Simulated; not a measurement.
# Mg: energies, forces and stress near the listed structure, part 2 of 2

How do energy, forces, pressure and gap of Mg change under random distortions, further strains and shifts, distortions that keep the symmetry? Each case is one self-consistent run.

DFT PBE, scalar-relativistic, plane waves, PAW. Earlier steps stand in the parts before.

## (6) A change within the space group

Against the listed cell: strain xx, yy, zz, yz, xz, xy = -2.0, -2.0, -2.0, +0.0, +0.0, +0.0 %.

File input.yaml:

```yaml
crystal:
  lattice:
    - [0.0, 2.1984731776, 2.1984731776]
    - [2.1984731776, 0.0, 2.1984731776]
    - [2.1984731776, 2.1984731776, 0.0]
  atoms:
    - { symbol: Mg, position: [0.0, 0.0, 0.0] }
basis:
  ecutwfc: 420
kpoints:
  mp_grid: { grid: [16, 16, 16] }
hamiltonian:
  xc: pbe
scf:
  occupations: { method: gaussian, width: 0.1 }
output:
  forces: true
  stress: true
  eigenvalues: true
  populations: true
```

Launch:

```sh
> dft run input.yaml --threads 1 --pin off --max-ram 1331MiB --backend cpu --events-out ev --progress --plain --runs-dir out
```

The log of the run, shortened:

```text
Warning: RAYON_NUM_THREADS=1 ignored (pool sized by the plan → 1); use --threads N
[...]
Pseudopotentials: kind: paw
Pseudopotential: Mg, paw, valence charge 10, recommended cutoff 420 eV (normal), Mg.paw
Functional definition: PBE
[...]
Crystal: 1 atoms, lattice volume = 21.252 Å³
Basis set: ecut = 420 eV, 411 PW (Γ), exchange–correlation on 48×48×48 points (8 copies of the dense FFT grid, shifted against one another)
Bands: 9, of which v1, the nominal top of the filled ones, is band 5 counted from 1 (4 counted from 0)
Symmetry: 48 space group operations
Space group: Fm-3m (ITA 225), of the structure as read, at distance tolerance 2.8e-5 Å
k-points: 145 of 4096
[...]
SCF iter   1: F=—  HF=-1923.770039 eV  |F-HF|=—  |Δ(HF+E_count)|=         —  Δρ=4.61e-4  dr2=1.97e-5  ethr=1.77e-3  ⟨swp⟩=5.4  Hψ=9119  notcnv=0
[...]
SCF iter   6: F=-1923.770150 eV  HF=-1923.770150 eV  |F-HF|=7.73e-12  |Δ(HF+E_count)|=   1.12e-9  Δρ=4.82e-7  dr2=3.98e-11  ethr=5.85e-11  ⟨swp⟩=1.1  Hψ=3992  notcnv=0
[...]
SCF converged after 6 iterations
Free energy (F): -1923.770150 eV
[...]
E sigma→0 (E₀):  -1923.768661 eV
Entropy (-TS):   -0.002978 eV (-2.978 meV/atom)
Fermi energy:    6.284597 eV
[...]
--- Forces (eV/Å), atoms counted from 1 ---
  atom   1  Mg     0.00000000     0.00000000     0.00000000
[...]
--- Stress (GPa, compression-positive) ---
        3.523343      -0.000000      -0.000000
       -0.000000       3.523343       0.000000
        0.000000      -0.000000       3.523343
  P = ⅓ Tr σ = 3.5233 GPa (35.233 kbar)
--- Band table (eV; the first three rows and the last of 145) ---
  k-point 0: bands = ["-69.5770", "-36.3083", "-36.3083", "-36.3083", "-0.9638", "19.1273", "19.1273", "19.1273", "21.4977"]
[...]
--- Löwdin populations: 1 site ---
  site symbol       q [e]
     0     Mg      9.4752
  spilling = 0.052484 (of n_electrons = 10.000000)
```

Run time: 4.2 s. Hardware: 1 thread of an x86-64 CPU, shared host; peak memory 0.31 GiB.

By site:

| atom | Löwdin electrons |
| --- | --- |
| Mg1 | 9.48 |

The Löwdin counts miss 0.52 of the 10 electrons, which the atomic orbitals do not span, so they are no charges.

## (7) Changing settings: xc revpbe, occupations.method methfessel_paxton, occupations.width 0.3, preconditioner kerker_dos, ecutwfc left out

File input.yaml:

```yaml
crystal:
  lattice:
    - [0.0, 2.1984731776, 2.1984731776]
    - [2.1984731776, 0.0, 2.1984731776]
    - [2.1984731776, 2.1984731776, 0.0]
  atoms:
    - { symbol: Mg, position: [0.0, 0.0, 0.0] }
kpoints:
  mp_grid: { grid: [16, 16, 16] }
hamiltonian:
  xc: revpbe
scf:
  occupations: { method: methfessel_paxton, width: 0.3 }
  mixing: { preconditioner: kerker_dos }
output:
  forces: true
  eigenvalues: true
  stress: true
```

Launch:

```sh
> dft run input.yaml --threads 1 --pin off --max-ram 1331MiB --backend cpu --events-out ev --progress --plain --runs-dir out
```

The log of the run, shortened:

```text
Warning: RAYON_NUM_THREADS=1 ignored (pool sized by the plan → 1); use --threads N
[...]
[... 2 set-up lines as earlier in the session ...]
Functional definition: revPBE
[...]
Crystal: 1 atoms, lattice volume = 21.252 Å³
Basis set: ecut = 420 eV, 411 PW (Γ), exchange–correlation on 48×48×48 points (8 copies of the dense FFT grid, shifted against one another)
Bands: 9, of which v1, the nominal top of the filled ones, is band 5 counted from 1 (4 counted from 0)
[... 2 set-up lines as earlier in the session ...]
k-points: 145 of 4096
[...]
SCF iter   1: F=—  HF=-1925.794809 eV  |F-HF|=—  |Δ(HF+E_count)|=         —  Δρ=2.17e-3  dr2=4.05e-4  ethr=1.77e-3  ⟨swp⟩=5.0  Hψ=8178  notcnv=0
[...]
SCF iter   5: F=-1925.794728 eV  HF=-1925.794728 eV  |F-HF|=3.97e-9  |Δ(HF+E_count)|=   5.99e-9  S|Δr|=    0.00e0  Δρ=5.86e-6  dr2=5.10e-9  ethr=1.00e-9  ⟨swp⟩=5.8  Hψ=6051  notcnv=0
[...]
SCF converged after 5 iterations
Stability not checked: this state was not tested for a lower state beside it, because cold or Methfessel-Paxton smearing, or corrected tetrahedra, fill the levels in a way that the test cannot read (fill_not_monotonic; see scf.lower_state_search)
Free energy (F): -1925.794728 eV
[...]
E sigma→0 (E₀):  -1925.794510 eV
Entropy (-TS):   -0.000872 eV (-0.872 meV/atom)
Fermi energy:    6.375865 eV
[...]
--- Forces (eV/Å), atoms counted from 1 ---
  atom   1  Mg    -0.00000000     0.00000000    -0.00000000
[...]
--- Stress (GPa, compression-positive) ---
        4.640649       0.000000       0.000000
        0.000000       4.640649       0.000000
        0.000000       0.000000       4.640649
  P = ⅓ Tr σ = 4.6406 GPa (46.406 kbar)
--- Band table (eV; the first three rows and the last of 145) ---
  k-point 0: bands = ["-69.6071", "-36.1999", "-36.1999", "-36.1999", "-0.8716", "19.2642", "19.2642", "19.2642", "21.5433"]
[...]
```

It took 3 s on 1 thread of an x86-64 CPU, shared host; peak memory 0.29 GiB.

| run | ending | energy change | pressure (GPa) | gap (eV) | force (eV/Å) | cycles | time |
| --- | --- | --- | --- | --- | --- | --- | --- |
| step 6 | converged | - | 3.5 | 0.00 | 0.00 | 6 | 4.2 s |
| variant | converged | not comparable | 4.6 | 0.00 | 0.00 | 5 | 3 s |

Total energies don't compare across a change of functional; the pressure goes from 3.5 to 4.6 GPa. The smearing changed too.

## (8) A distortion of lower symmetry

What differs from the listed cell: strain xx, yy, zz, yz, xz, xy = +0.3, +0.3, +0.3, +6.0, +6.0, +6.0 %.

File input.yaml:

```yaml
crystal:
  lattice:
    - [0.26931072, 2.3847913107, 2.3847913107]
    - [2.3847913107, 0.26931072, 2.3847913107]
    - [2.3847913107, 2.3847913107, 0.26931072]
  atoms:
    - { symbol: Mg, position: [0.0, 0.0, 0.0] }
basis:
  ecutwfc: 420
kpoints:
  mp_grid: { grid: [15, 15, 15] }
hamiltonian:
  xc: pbe
scf:
  occupations: { method: gaussian, width: 0.1 }
output:
  forces: true
  stress: true
  eigenvalues: true
  populations: true
```

Launch:

```sh
> dft run input.yaml --threads 1 --pin off --max-ram 1331MiB --backend cpu --events-out ev --progress --plain --runs-dir out
```

The log of the run, shortened:

```text
Warning: RAYON_NUM_THREADS=1 ignored (pool sized by the plan → 1); use --threads N
[...]
[... 3 set-up lines as earlier in the session ...]
[...]
Crystal: 1 atoms, lattice volume = 22.550 Å³
Basis set: ecut = 420 eV, 435 PW (Γ), exchange–correlation on 48×48×48 points (8 copies of the dense FFT grid, shifted against one another)
Bands: 9, of which v1, the nominal top of the filled ones, is band 5 counted from 1 (4 counted from 0)
[... 1 set-up line as earlier in the session ...]
Space group: R-3m (ITA 166), of the structure as read, at distance tolerance 2.8e-5 Å
k-points: 344 of 3375
[...]
SCF iter   1: F=—  HF=-1923.714012 eV  |F-HF|=—  |Δ(HF+E_count)|=         —  Δρ=5.88e-4  dr2=9.55e-5  ethr=1.77e-3  ⟨swp⟩=5.4  Hψ=21672  notcnv=0
[...]
SCF iter   6: F=-1923.714129 eV  HF=-1923.714129 eV  |F-HF|=1.00e-9  |Δ(HF+E_count)|=   4.37e-8  Δρ=3.00e-6  dr2=2.51e-9  ethr=1.00e-9  ⟨swp⟩=4.0  Hψ=8678  notcnv=0
[...]
SCF converged after 6 iterations
Free energy (F): -1923.714129 eV
[...]
E sigma→0 (E₀):  -1923.712838 eV
Entropy (-TS):   -0.002583 eV (-2.583 meV/atom)
Fermi energy:    5.761478 eV
[...]
--- Forces (eV/Å), atoms counted from 1 ---
  atom   1  Mg    -0.00000000     0.00000000     0.00000000
[...]
--- Stress (GPa, compression-positive) ---
        2.486570      -3.016710      -3.016710
       -3.016710       2.486570      -3.016710
       -3.016710      -3.016710       2.486570
  P = ⅓ Tr σ = 2.4866 GPa (24.866 kbar)
--- Band table (eV; the first three rows and the last of 344) ---
  k-point 0: bands = ["-70.1583", "-36.9092", "-36.8818", "-36.8818", "-1.2185", "15.0639", "15.6725", "19.7965", "19.7965"]
[...]
--- Löwdin populations: 1 site ---
  site symbol       q [e]
     0     Mg      9.4737
  spilling = 0.052628 (of n_electrons = 10.000000)
```

Run time: 10 s. Hardware: 1 thread of an x86-64 CPU, shared host; peak memory 0.35 GiB.

Site by site:

| atom | Löwdin electrons |
| --- | --- |
| Mg1 | 9.47 |

The Löwdin counts miss 0.53 of the 10 electrons, which the atomic orbitals do not span, so they are no charges.

## (9) A change within a subgroup

What differs from the listed cell: strain xx, yy, zz, yz, xz, xy = +3.9, +3.9, +3.9, -1.0, -1.0, +1.0 %.

File input.yaml:

```yaml
crystal:
  lattice:
    - [0.0, 2.3101249136, 2.3101249136]
    - [2.3101249136, 0.0, 2.3101249136]
    - [2.3550100336, 2.3550100336, -0.04488512]
  atoms:
    - { symbol: Mg, position: [0.0, 0.0, 0.0] }
basis:
  ecutwfc: 420
kpoints:
  mp_grid: { grid: [15, 15, 14] }
hamiltonian:
  xc: pbe
scf:
  occupations: { method: gaussian, width: 0.1 }
output:
  forces: true
  stress: true
  eigenvalues: true
```

Launch:

```sh
> dft run input.yaml --threads 1 --pin off --max-ram 1331MiB --backend cpu --events-out ev --progress --plain --runs-dir out
```

The log of the run, shortened:

```text
Warning: crystal.symmetry: narrowed to the stabiliser of the k-point mesh — unitary ops 12 → 4; excluded 8 operations that carry a point of the 15×15×14 mesh (shift [0, 0, 0]) off the mesh (the run samples exactly the mesh kpoints.mp_grid names, as under crystal.symmetry.detect: false, [...]
Warning: RAYON_NUM_THREADS=1 ignored (pool sized by the plan → 1); use --threads N
[...]
[... 3 set-up lines as earlier in the session ...]
[...]
Crystal: 1 atoms, lattice volume = 25.375 Å³
Basis set: ecut = 420 eV, 531 PW (Γ), exchange–correlation on 48×48×48 points (8 copies of the dense FFT grid, shifted against one another)
Bands: 9, of which v1, the nominal top of the filled ones, is band 5 counted from 1 (4 counted from 0)
Symmetry: 4 space group operations
k-points: 848 of 3150
[...]
SCF iter   1: F=—  HF=-1923.767623 eV  |F-HF|=—  |Δ(HF+E_count)|=         —  Δρ=5.61e-4  dr2=5.91e-5  ethr=1.77e-3  ⟨swp⟩=5.5  Hψ=53483  notcnv=0
[...]
SCF iter   6: F=-1923.767759 eV  HF=-1923.767759 eV  |F-HF|=5.80e-11  |Δ(HF+E_count)|=   2.66e-9  Δρ=5.60e-7  dr2=3.34e-11  ethr=2.11e-11  ⟨swp⟩=1.8  Hψ=23097  notcnv=0
[...]
SCF converged after 6 iterations
Free energy (F): -1923.767759 eV
[...]
E sigma→0 (E₀):  -1923.766389 eV
Entropy (-TS):   -0.002740 eV (-2.740 meV/atom)
Fermi energy:    4.839835 eV
[...]
--- Forces (eV/Å), atoms counted from 1 ---
  atom   1  Mg    -0.00000000    -0.00000000    -0.00000000
[...]
--- Stress (GPa, compression-positive) ---
       -2.705561      -0.333771       0.372873
       -0.333771      -2.705561       0.372873
        0.372873       0.372873      -2.694628
  P = ⅓ Tr σ = -2.7019 GPa (-27.019 kbar)
--- Band table (eV; the first three rows and the last of 848) ---
  k-point 0: bands = ["-71.2809", "-38.0268", "-38.0230", "-38.0226", "-1.6493", "16.1072", "16.8240", "16.8241", "17.3783"]
[...]
```

It took 17 s on 1 thread of an x86-64 CPU, shared host; peak memory 0.48 GiB.

## (10) All points side by side

The summary covers parts 1 to 2.

```
step                                    case  energy (meV/atom)  pressure (GPa)  largest force (eV/Å)  gap on the mesh (eV)
   2              a change within a subgroup               +0.0             7.3                  0.00                  0.00
   4  random moves and strain, cell strained             -86.2*             2.0                  0.00                  0.00
   6         a change within the space group             -83.8*             3.5                  0.00                  0.00
   8          a distortion of lower symmetry              -27.9             2.5                  0.00                  0.00
   9              a change within a subgroup             -81.5*            -2.7                  0.00                  0.00
```

Energies are counted from step 2, with the smearing taken to zero; a star marks another k mesh, which can shift energies by itself, so starred rows don't rank against the others. A gap of 0.00 means none on the mesh at this level.

With one atom in the cell, moving it shifts the whole crystal, so no force arises from that. The distorted cells of the listed formula and level show no gap on the mesh.
